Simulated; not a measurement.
# FeH (quartet): the potential curve near its minimum, part 2 of 2

Wanted for FeH (quartet): the potential curve near its minimum. Spin multiplicity 4.

Gaussian bases.

### 22 Bond length 1.3839 Å, r2SCAN-D4/def2-QZVPP

Input file input.yaml:

```yaml
crystal:
  periodic: [false, false, false]
  atoms:
    - { symbol: Fe, position_ang: [0.0, 0.0, 0.0] }
    - { symbol: H, position_ang: [0.0, 0.0, 1.3839] }
magnetization:
  spin_polarized: true
  initial_magnetization: 3
basis:
  gaussian: { orbitals: def2-QZVPP.json }
hamiltonian:
  xc: r2scan
  dispersion: d4
```

The run is started by

```
$ dft run input.yaml --threads 2 --pin off --max-ram 5120MiB --backend cpu --events-out ev --progress --plain --runs-dir out
```

What it wrote (excerpt; [...] marks lines left out):

```text
Warning: RAYON_NUM_THREADS=2 ignored (pool sized by the plan → 2); use --threads N
[...]
Functional definition: r2SCAN
[...]
593 factors; their error is unknown
[...]
mean field -34401.85143438 eV, -1264.2447218010 hartree, gradient 1.8e-6 eV, S^2 3.834363; 10 other end points of the search recorded, 0 dependent functions left out
reference -34401.85145629 eV, -1264.2447226061 hartree; 15, 12 occupied and 115, 118 virtual orbitals, 593 factors
Total energy: -34401.85395855 eV, -1264.2448145627 hartree
```

Wall time 72 s (2 threads of Intel Xeon at 2.50GHz (Skylake/Cascade Lake), shared host); peak memory 0.27 GiB.

### 23 Bond length 1.4468 Å, r2SCAN-D4/def2-QZVPP

input.yaml: that of step 22 with these lines changed.

```diff
@@ -4,3 +4,3 @@
     - { symbol: Fe, position_ang: [0.0, 0.0, 0.0] }
-    - { symbol: H, position_ang: [0.0, 0.0, 1.3839] }
+    - { symbol: H, position_ang: [0.0, 0.0, 1.4468] }
 magnetization:
```

The run is started by

```
$ dft run input.yaml --threads 2 --pin off --max-ram 5120MiB --backend cpu --events-out ev --progress --plain --runs-dir out
```

What it wrote (excerpt; [...] marks lines left out):

```text
Warning: RAYON_NUM_THREADS=2 ignored (pool sized by the plan → 2); use --threads N
[...]
[... 1 set-up line as earlier in the session ...]
[...]
593 factors; their error is unknown
[...]
mean field -34402.00475392 eV, -1264.2503561901 hartree, gradient 1.3e-6 eV, S^2 3.853532; 10 other end points of the search recorded, 0 dependent functions left out
reference -34402.00477578 eV, -1264.2503569934 hartree; 15, 12 occupied and 115, 118 virtual orbitals, 593 factors
Total energy: -34402.00726472 eV, -1264.2504484606 hartree
```

Wall time 70 s (2 threads of Intel Xeon at 2.50GHz (Skylake/Cascade Lake), shared host); peak memory 0.27 GiB.

### 24 Bond length 1.5019 Å, r2SCAN-D4/def2-QZVPP

input.yaml: that of step 23 with these lines changed.

```diff
@@ -4,3 +4,3 @@
     - { symbol: Fe, position_ang: [0.0, 0.0, 0.0] }
-    - { symbol: H, position_ang: [0.0, 0.0, 1.4468] }
+    - { symbol: H, position_ang: [0.0, 0.0, 1.5019] }
 magnetization:
```

The run is started by

```
$ dft run input.yaml --threads 2 --pin off --max-ram 5120MiB --backend cpu --events-out ev --progress --plain --runs-dir out
```

What it wrote (excerpt; [...] marks lines left out):

```text
Warning: RAYON_NUM_THREADS=2 ignored (pool sized by the plan → 2); use --threads N
[...]
[... 1 set-up line as earlier in the session ...]
[...]
593 factors; their error is unknown
[...]
mean field -34402.07527916 eV, -1264.2529479452 hartree, gradient 8.7e-6 eV, S^2 3.871756; 12 other end points of the search recorded, 0 dependent functions left out
reference -34402.07530097 eV, -1264.2529487463 hartree; 15, 12 occupied and 115, 118 virtual orbitals, 593 factors
Total energy: -34402.07780106 eV, -1264.2530406232 hartree
```

Wall time 93 s (2 threads of Intel Xeon at 2.50GHz (Skylake/Cascade Lake), shared host); peak memory 0.29 GiB.

### 25 Bond length 1.5412 Å, r2SCAN-D4/def2-QZVPP

input.yaml: that of step 24 with these lines changed.

```diff
@@ -4,3 +4,3 @@
     - { symbol: Fe, position_ang: [0.0, 0.0, 0.0] }
-    - { symbol: H, position_ang: [0.0, 0.0, 1.5019] }
+    - { symbol: H, position_ang: [0.0, 0.0, 1.5412] }
 magnetization:
```

The run is started by

```
$ dft run input.yaml --threads 2 --pin off --max-ram 5120MiB --backend cpu --events-out ev --progress --plain --runs-dir out
```

What it wrote (excerpt; [...] marks lines left out):

```text
Warning: RAYON_NUM_THREADS=2 ignored (pool sized by the plan → 2); use --threads N
[...]
[... 1 set-up line as earlier in the session ...]
[...]
593 factors; their error is unknown
[...]
mean field -34402.09632230 eV, -1264.2537212662 hartree, gradient 3.4e-6 eV, S^2 3.885144; 16 other end points of the search recorded, 0 dependent functions left out
reference -34402.09634406 eV, -1264.2537220659 hartree; 15, 12 occupied and 115, 118 virtual orbitals, 593 factors
Total energy: -34402.09887903 eV, -1264.2538152241 hartree
```

It took 97 s on 2 threads of Intel Xeon at 2.50GHz (Skylake/Cascade Lake), shared host; peak memory 0.31 GiB.

### 26 Bond length 1.5726 Å, r2SCAN-D4/def2-QZVPP

input.yaml: that of step 25 with these lines changed.

```diff
@@ -4,3 +4,3 @@
     - { symbol: Fe, position_ang: [0.0, 0.0, 0.0] }
-    - { symbol: H, position_ang: [0.0, 0.0, 1.5412] }
+    - { symbol: H, position_ang: [0.0, 0.0, 1.5726] }
 magnetization:
```

The run is started by

```
$ dft run input.yaml --threads 2 --pin off --max-ram 5120MiB --backend cpu --events-out ev --progress --plain --runs-dir out
```

What it wrote (excerpt; [...] marks lines left out):

```text
Warning: RAYON_NUM_THREADS=2 ignored (pool sized by the plan → 2); use --threads N
[...]
[... 1 set-up line as earlier in the session ...]
[...]
593 factors; their error is unknown
[...]
mean field -34402.09848824 eV, -1264.2538008629 hartree, gradient 3.5e-6 eV, S^2 3.895929; 17 other end points of the search recorded, 0 dependent functions left out
reference -34402.09850996 eV, -1264.2538016613 hartree; 15, 12 occupied and 115, 118 virtual orbitals, 593 factors
Total energy: -34402.10110475 eV, -1264.2538970179 hartree
```

It took 92 s on 2 threads of Intel Xeon at 2.50GHz (Skylake/Cascade Lake), shared host; peak memory 0.31 GiB.

### 27 Bond length 1.612 Å, r2SCAN-D4/def2-QZVPP

input.yaml: that of step 26 with these lines changed.

```diff
@@ -4,3 +4,3 @@
     - { symbol: Fe, position_ang: [0.0, 0.0, 0.0] }
-    - { symbol: H, position_ang: [0.0, 0.0, 1.5726] }
+    - { symbol: H, position_ang: [0.0, 0.0, 1.612] }
 magnetization:
```

The run is started by

```
$ dft run input.yaml --threads 2 --pin off --max-ram 5120MiB --backend cpu --events-out ev --progress --plain --runs-dir out
```

What it wrote (excerpt; [...] marks lines left out):

```text
Warning: RAYON_NUM_THREADS=2 ignored (pool sized by the plan → 2); use --threads N
[...]
[... 1 set-up line as earlier in the session ...]
[...]
593 factors; their error is unknown
[...]
mean field -34402.08548190 eV, -1264.2533228887 hartree, gradient 3.2e-6 eV, S^2 3.909399; 17 other end points of the search recorded, 0 dependent functions left out
reference -34402.08550358 eV, -1264.2533236855 hartree; 15, 12 occupied and 115, 118 virtual orbitals, 593 factors
Total energy: -34402.08824910 eV, -1264.2534245814 hartree
```

It took 98 s on 2 threads of Intel Xeon at 2.50GHz (Skylake/Cascade Lake), shared host; peak memory 0.31 GiB.

### 28 Bond length 1.6591 Å, r2SCAN-D4/def2-QZVPP

input.yaml: that of step 27 with these lines changed.

```diff
@@ -4,3 +4,3 @@
     - { symbol: Fe, position_ang: [0.0, 0.0, 0.0] }
-    - { symbol: H, position_ang: [0.0, 0.0, 1.612] }
+    - { symbol: H, position_ang: [0.0, 0.0, 1.6591] }
 magnetization:
```

The run is started by

```
$ dft run input.yaml --threads 2 --pin off --max-ram 5120MiB --backend cpu --events-out ev --progress --plain --runs-dir out
```

What it wrote (excerpt; [...] marks lines left out):

```text
Warning: RAYON_NUM_THREADS=2 ignored (pool sized by the plan → 2); use --threads N
[...]
[... 1 set-up line as earlier in the session ...]
[...]
593 factors; their error is unknown
[...]
mean field -34402.05058732 eV, -1264.2520405367 hartree, gradient 8.4e-7 eV, S^2 3.925180; 16 other end points of the search recorded, 0 dependent functions left out
reference -34402.05060896 eV, -1264.2520413318 hartree; 15, 12 occupied and 115, 118 virtual orbitals, 593 factors
Total energy: -34402.05370842 eV, -1264.2521552349 hartree
```

It took 83 s on 2 threads of Intel Xeon at 2.50GHz (Skylake/Cascade Lake), shared host; peak memory 0.31 GiB.

### 29 Bond length 1.7142 Å, r2SCAN-D4/def2-QZVPP

input.yaml: that of step 28 with these lines changed.

```diff
@@ -4,3 +4,3 @@
     - { symbol: Fe, position_ang: [0.0, 0.0, 0.0] }
-    - { symbol: H, position_ang: [0.0, 0.0, 1.6591] }
+    - { symbol: H, position_ang: [0.0, 0.0, 1.7142] }
 magnetization:
```

The run is started by

```
$ dft run input.yaml --threads 2 --pin off --max-ram 5120MiB --backend cpu --events-out ev --progress --plain --runs-dir out
```

What it wrote (excerpt; [...] marks lines left out):

```text
Warning: RAYON_NUM_THREADS=2 ignored (pool sized by the plan → 2); use --threads N
[...]
[... 1 set-up line as earlier in the session ...]
[...]
593 factors; their error is unknown
[...]
mean field -34401.98813374 eV, -1264.2497454099 hartree, gradient 2.4e-6 eV, S^2 3.942907; 16 other end points of the search recorded, 0 dependent functions left out
reference -34401.98815533 eV, -1264.2497462034 hartree; 15, 12 occupied and 115, 118 virtual orbitals, 593 factors
Total energy: -34401.99180533 eV, -1264.2498803385 hartree
```

Run time: 81 s. Hardware: 2 threads of Intel Xeon at 2.50GHz (Skylake/Cascade Lake), shared host; peak memory 0.3 GiB.

### 30 Bond length 1.7928 Å, r2SCAN-D4/def2-QZVPP

input.yaml: that of step 29 with these lines changed.

```diff
@@ -4,3 +4,3 @@
     - { symbol: Fe, position_ang: [0.0, 0.0, 0.0] }
-    - { symbol: H, position_ang: [0.0, 0.0, 1.7142] }
+    - { symbol: H, position_ang: [0.0, 0.0, 1.7928] }
 magnetization:
```

The run is started by

```
$ dft run input.yaml --threads 2 --pin off --max-ram 5120MiB --backend cpu --events-out ev --progress --plain --runs-dir out
```

What it wrote (excerpt; [...] marks lines left out):

```text
Warning: RAYON_NUM_THREADS=2 ignored (pool sized by the plan → 2); use --threads N
[...]
[... 1 set-up line as earlier in the session ...]
[...]
593 factors; their error is unknown
[...]
mean field -34401.86865330 eV, -1264.2453545849 hartree, gradient 8.3e-6 eV, S^2 3.966466; 19 other end points of the search recorded, 0 dependent functions left out
reference -34401.86867486 eV, -1264.2453553771 hartree; 15, 12 occupied and 115, 118 virtual orbitals, 593 factors
Total energy: -34401.87330792 eV, -1264.2455256389 hartree
```

It took 93 s on 2 threads of Intel Xeon at 2.50GHz (Skylake/Cascade Lake), shared host; peak memory 0.31 GiB.

### 31 Bond length 1.3839 Å, B3LYP-D4/def2-QZVPP

Input file input.yaml:

```yaml
crystal:
  periodic: [false, false, false]
  atoms:
    - { symbol: Fe, position_ang: [0.0, 0.0, 0.0] }
    - { symbol: H, position_ang: [0.0, 0.0, 1.3839] }
magnetization:
  spin_polarized: true
  initial_magnetization: 3
basis:
  gaussian: { orbitals: def2-QZVPP.json }
hamiltonian:
  xc: { name: B3LYP }
  dispersion: d4
```

The run is started by

```
$ dft run input.yaml --threads 2 --pin off --max-ram 5120MiB --backend cpu --events-out ev --progress --plain --runs-dir out
```

What it wrote (excerpt; [...] marks lines left out):

```text
Warning: RAYON_NUM_THREADS=2 ignored (pool sized by the plan → 2); use --threads N
[...]
Functional definition: B3LYP
[...]
666 factors; their error is unknown
[...]
mean field -34403.56462380 eV, -1264.3076803509 hartree, gradient 5.0e-6 eV, S^2 3.829495; 4 other end points of the search recorded, 0 dependent functions left out
reference -34403.56480516 eV, -1264.3076870157 hartree; 15, 12 occupied and 115, 118 virtual orbitals, 666 factors
Total energy: -34403.58484382 eV, -1264.3084234230 hartree
```

Wall time 28 s (2 threads of Intel Xeon at 2.50GHz (Skylake/Cascade Lake), shared host); peak memory 0.31 GiB.

### 32 Bond length 1.4468 Å, B3LYP-D4/def2-QZVPP

input.yaml: that of step 31 with these lines changed.

```diff
@@ -4,3 +4,3 @@
     - { symbol: Fe, position_ang: [0.0, 0.0, 0.0] }
-    - { symbol: H, position_ang: [0.0, 0.0, 1.3839] }
+    - { symbol: H, position_ang: [0.0, 0.0, 1.4468] }
 magnetization:
```

The run is started by

```
$ dft run input.yaml --threads 2 --pin off --max-ram 5120MiB --backend cpu --events-out ev --progress --plain --runs-dir out
```

What it wrote (excerpt; [...] marks lines left out):

```text
Warning: RAYON_NUM_THREADS=2 ignored (pool sized by the plan → 2); use --threads N
[...]
[... 1 set-up line as earlier in the session ...]
[...]
666 factors; their error is unknown
[...]
mean field -34403.72284907 eV, -1264.3134950224 hartree, gradient 5.5e-6 eV, S^2 3.847910; 4 other end points of the search recorded, 0 dependent functions left out
reference -34403.72303155 eV, -1264.3135017283 hartree; 15, 12 occupied and 115, 118 virtual orbitals, 666 factors
Total energy: -34403.74295761 eV, -1264.3142339978 hartree
```

Wall time 28 s (2 threads of Intel Xeon at 2.50GHz (Skylake/Cascade Lake), shared host); peak memory 0.31 GiB.

### 33 Bond length 1.5019 Å, B3LYP-D4/def2-QZVPP

input.yaml: that of step 32 with these lines changed.

```diff
@@ -4,3 +4,3 @@
     - { symbol: Fe, position_ang: [0.0, 0.0, 0.0] }
-    - { symbol: H, position_ang: [0.0, 0.0, 1.4468] }
+    - { symbol: H, position_ang: [0.0, 0.0, 1.5019] }
 magnetization:
```

The run is started by

```
$ dft run input.yaml --threads 2 --pin off --max-ram 5120MiB --backend cpu --events-out ev --progress --plain --runs-dir out
```

What it wrote (excerpt; [...] marks lines left out):

```text
Warning: RAYON_NUM_THREADS=2 ignored (pool sized by the plan → 2); use --threads N
[...]
[... 1 set-up line as earlier in the session ...]
[...]
666 factors; their error is unknown
[...]
mean field -34403.79819223 eV, -1264.3162638323 hartree, gradient 6.6e-6 eV, S^2 3.865016; 4 other end points of the search recorded, 0 dependent functions left out
reference -34403.79837552 eV, -1264.3162705683 hartree; 15, 12 occupied and 115, 118 virtual orbitals, 666 factors
Total energy: -34403.81838426 eV, -1264.3170058758 hartree
```

It took 25 s on 2 threads of Intel Xeon at 2.50GHz (Skylake/Cascade Lake), shared host; peak memory 0.31 GiB.

### 34 Bond length 1.5412 Å, B3LYP-D4/def2-QZVPP

input.yaml: that of step 33 with these lines changed.

```diff
@@ -4,3 +4,3 @@
     - { symbol: Fe, position_ang: [0.0, 0.0, 0.0] }
-    - { symbol: H, position_ang: [0.0, 0.0, 1.5019] }
+    - { symbol: H, position_ang: [0.0, 0.0, 1.5412] }
 magnetization:
```

The run is started by

```
$ dft run input.yaml --threads 2 --pin off --max-ram 5120MiB --backend cpu --events-out ev --progress --plain --runs-dir out
```

What it wrote (excerpt; [...] marks lines left out):

```text
Warning: RAYON_NUM_THREADS=2 ignored (pool sized by the plan → 2); use --threads N
[...]
[... 1 set-up line as earlier in the session ...]
[...]
666 factors; their error is unknown
[...]
mean field -34403.82287140 eV, -1264.3171707754 hartree, gradient 7.2e-6 eV, S^2 3.877419; 4 other end points of the search recorded, 0 dependent functions left out
reference -34403.82305519 eV, -1264.3171775292 hartree; 15, 12 occupied and 115, 118 virtual orbitals, 666 factors
Total energy: -34403.84333729 eV, -1264.3179228830 hartree
```

Wall time 26 s (2 threads of Intel Xeon at 2.50GHz (Skylake/Cascade Lake), shared host); peak memory 0.31 GiB.

### 35 Bond length 1.5726 Å, B3LYP-D4/def2-QZVPP

input.yaml: that of step 34 with these lines changed.

```diff
@@ -4,3 +4,3 @@
     - { symbol: Fe, position_ang: [0.0, 0.0, 0.0] }
-    - { symbol: H, position_ang: [0.0, 0.0, 1.5412] }
+    - { symbol: H, position_ang: [0.0, 0.0, 1.5726] }
 magnetization:
```

The run is started by

```
$ dft run input.yaml --threads 2 --pin off --max-ram 5120MiB --backend cpu --events-out ev --progress --plain --runs-dir out
```

What it wrote (excerpt; [...] marks lines left out):

```text
Warning: RAYON_NUM_THREADS=2 ignored (pool sized by the plan → 2); use --threads N
[...]
[... 1 set-up line as earlier in the session ...]
[...]
666 factors; their error is unknown
[...]
mean field -34403.82800685 eV, -1264.3173594995 hartree, gradient 2.9e-6 eV, S^2 3.887281; 4 other end points of the search recorded, 0 dependent functions left out
reference -34403.82819097 eV, -1264.3173662659 hartree; 15, 12 occupied and 115, 118 virtual orbitals, 666 factors
Total energy: -34403.84894640 eV, -1264.3181290137 hartree
```

It took 27 s on 2 threads of Intel Xeon at 2.50GHz (Skylake/Cascade Lake), shared host; peak memory 0.31 GiB.

### 36 Bond length 1.612 Å, B3LYP-D4/def2-QZVPP

input.yaml: that of step 35 with these lines changed.

```diff
@@ -4,3 +4,3 @@
     - { symbol: Fe, position_ang: [0.0, 0.0, 0.0] }
-    - { symbol: H, position_ang: [0.0, 0.0, 1.5726] }
+    - { symbol: H, position_ang: [0.0, 0.0, 1.612] }
 magnetization:
```

The run is started by

```
$ dft run input.yaml --threads 2 --pin off --max-ram 5120MiB --backend cpu --events-out ev --progress --plain --runs-dir out
```

What it wrote (excerpt; [...] marks lines left out):

```text
Warning: RAYON_NUM_THREADS=2 ignored (pool sized by the plan → 2); use --threads N
[...]
[... 1 set-up line as earlier in the session ...]
[...]
666 factors; their error is unknown
[...]
mean field -34403.81876031 eV, -1264.3170196955 hartree, gradient 4.8e-6 eV, S^2 3.899433; 4 other end points of the search recorded, 0 dependent functions left out
reference -34403.81894483 eV, -1264.3170264765 hartree; 15, 12 occupied and 115, 118 virtual orbitals, 666 factors
Total energy: -34403.84089795 eV, -1264.3178332386 hartree
```

Run time: 31 s. Hardware: 2 threads of Intel Xeon at 2.50GHz (Skylake/Cascade Lake), shared host; peak memory 0.31 GiB.

### 37 Bond length 1.6591 Å, B3LYP-D4/def2-QZVPP

input.yaml: that of step 36 with these lines changed.

```diff
@@ -4,3 +4,3 @@
     - { symbol: Fe, position_ang: [0.0, 0.0, 0.0] }
-    - { symbol: H, position_ang: [0.0, 0.0, 1.612] }
+    - { symbol: H, position_ang: [0.0, 0.0, 1.6591] }
 magnetization:
```

The run is started by

```
$ dft run input.yaml --threads 2 --pin off --max-ram 5120MiB --backend cpu --events-out ev --progress --plain --runs-dir out
```

What it wrote (excerpt; [...] marks lines left out):

```text
Warning: RAYON_NUM_THREADS=2 ignored (pool sized by the plan → 2); use --threads N
[...]
[... 1 set-up line as earlier in the session ...]
[...]
666 factors; their error is unknown
[...]
mean field -34403.78834408 eV, -1264.3159019196 hartree, gradient 7.4e-6 eV, S^2 3.913427; 4 other end points of the search recorded, 0 dependent functions left out
reference -34403.78852906 eV, -1264.3159087177 hartree; 15, 12 occupied and 115, 118 virtual orbitals, 666 factors
Total energy: -34403.81329973 eV, -1264.3168190230 hartree
```

Wall time 26 s (2 threads of Intel Xeon at 2.50GHz (Skylake/Cascade Lake), shared host); peak memory 0.31 GiB.

### 38 Bond length 1.7142 Å, B3LYP-D4/def2-QZVPP

input.yaml: that of step 37 with these lines changed.

```diff
@@ -4,3 +4,3 @@
     - { symbol: Fe, position_ang: [0.0, 0.0, 0.0] }
-    - { symbol: H, position_ang: [0.0, 0.0, 1.6591] }
+    - { symbol: H, position_ang: [0.0, 0.0, 1.7142] }
 magnetization:
```

The run is started by

```
$ dft run input.yaml --threads 2 --pin off --max-ram 5120MiB --backend cpu --events-out ev --progress --plain --runs-dir out
```

What it wrote (excerpt; [...] marks lines left out):

```text
Warning: RAYON_NUM_THREADS=2 ignored (pool sized by the plan → 2); use --threads N
[...]
[... 1 set-up line as earlier in the session ...]
[...]
666 factors; their error is unknown
[...]
mean field -34403.73101985 eV, -1264.3137952929 hartree, gradient 5.5e-6 eV, S^2 3.928819; 4 other end points of the search recorded, 0 dependent functions left out
reference -34403.73120542 eV, -1264.3138021126 hartree; 15, 12 occupied and 115, 118 virtual orbitals, 666 factors
Total energy: -34403.76035527 eV, -1264.3148733498 hartree
```

Run time: 25 s. Hardware: 2 threads of Intel Xeon at 2.50GHz (Skylake/Cascade Lake), shared host; peak memory 0.31 GiB.

### 39 Bond length 1.7928 Å, B3LYP-D4/def2-QZVPP

input.yaml: that of step 38 with these lines changed.

```diff
@@ -4,3 +4,3 @@
     - { symbol: Fe, position_ang: [0.0, 0.0, 0.0] }
-    - { symbol: H, position_ang: [0.0, 0.0, 1.7142] }
+    - { symbol: H, position_ang: [0.0, 0.0, 1.7928] }
 magnetization:
```

The run is started by

```
$ dft run input.yaml --threads 2 --pin off --max-ram 5120MiB --backend cpu --events-out ev --progress --plain --runs-dir out
```

What it wrote (excerpt; [...] marks lines left out):

```text
Warning: RAYON_NUM_THREADS=2 ignored (pool sized by the plan → 2); use --threads N
[...]
[... 1 set-up line as earlier in the session ...]
[...]
666 factors; their error is unknown
[...]
mean field -34403.61845090 eV, -1264.3096584603 hartree, gradient 5.7e-6 eV, S^2 3.948698; 4 other end points of the search recorded, 0 dependent functions left out
reference -34403.61863742 eV, -1264.3096653149 hartree; 15, 12 occupied and 115, 118 virtual orbitals, 666 factors
Total energy: -34403.65559132 eV, -1264.3110233458 hartree
```

Run time: 32 s. Hardware: 2 threads of Intel Xeon at 2.50GHz (Skylake/Cascade Lake), shared host; peak memory 0.31 GiB.

### 40 Geometries side by side

| level | Fe1–H2 (Å) | rotational constants (MHz) | dipole (D) | CPU time |
| --- | --- | --- | --- | --- |
| PBE0-D4/def2-TZVPP | 1.5726 | 206410 | 2.80 | 72 s |

Constants are for the commonest isotopes at the equilibrium geometry; times are CPU times of the relaxations.

### 41 The curves

Energy above each level's lowest point, in eV:

| bond length (Å) | PBE0-D4/def2-QZVPP | PBE-D4/def2-QZVPP | r2SCAN-D4/def2-QZVPP | B3LYP-D4/def2-QZVPP |
| --- | --- | --- | --- | --- |
| 1.3839 | 0.2701 | 0.2236 | 0.2471 | 0.2641 |
| 1.4468 | 0.1099 | 0.0939 | 0.0938 | 0.1060 |
| 1.5019 | 0.0326 | 0.0271 | 0.0233 | 0.0306 |
| 1.5412 | 0.0064 | 0.0040 | 0.0022 | 0.0056 |
| 1.5726 | 0.0000 | 0.0000 | 0.0000 | 0.0000 |
| 1.612 | 0.0075 | 0.0102 | 0.0129 | 0.0080 |
| 1.6591 | 0.0352 | 0.0408 | 0.0474 | 0.0356 |
| 1.7142 | 0.0892 | 0.0974 | 0.1093 | 0.0886 |
| 1.7928 | 0.1970 | 0.2071 | 0.2278 | 0.1934 |

From a polynomial through each level's points:

| level | re (Å) | ωe (cm⁻¹) | CPU time of the points |
| --- | --- | --- | --- |
| PBE0-D4/def2-QZVPP | 1.5744 | 1746 | 9.7 min |
| PBE-D4/def2-QZVPP | 1.5685 | 1766 | 13 min |
| r2SCAN-D4/def2-QZVPP | 1.5626 | 1802 | 22 min |
| B3LYP-D4/def2-QZVPP | 1.5725 | 1728 | 7.7 min |

### 42 Results

This closing draws on all 2 parts.

| quantity | value |
| --- | --- |
| Fe1–H2 at PBE0-D4/def2-TZVPP | 1.573 Å |
| re, B3LYP-D4/def2-QZVPP | 1.5725 Å |
| ωe, B3LYP-D4/def2-QZVPP | 1728 cm⁻¹ |

**Reading.** Against the measured dipole moment of FeH, 2.63 D (Liu, Meijer, Perez-Rios, Phys. Chem. Chem. Phys. 22 (2020) 24191), the calculated 2.80 D is off by +6.5 %. That is PBE0-D4/def2-TZVPP. The minimum moves by 0.012 Å and the harmonic frequency by 75 cm⁻¹ across the levels. <S²> exceeds the pure value by up to 0.24: some mean fields break spin symmetry, which blurs their results.
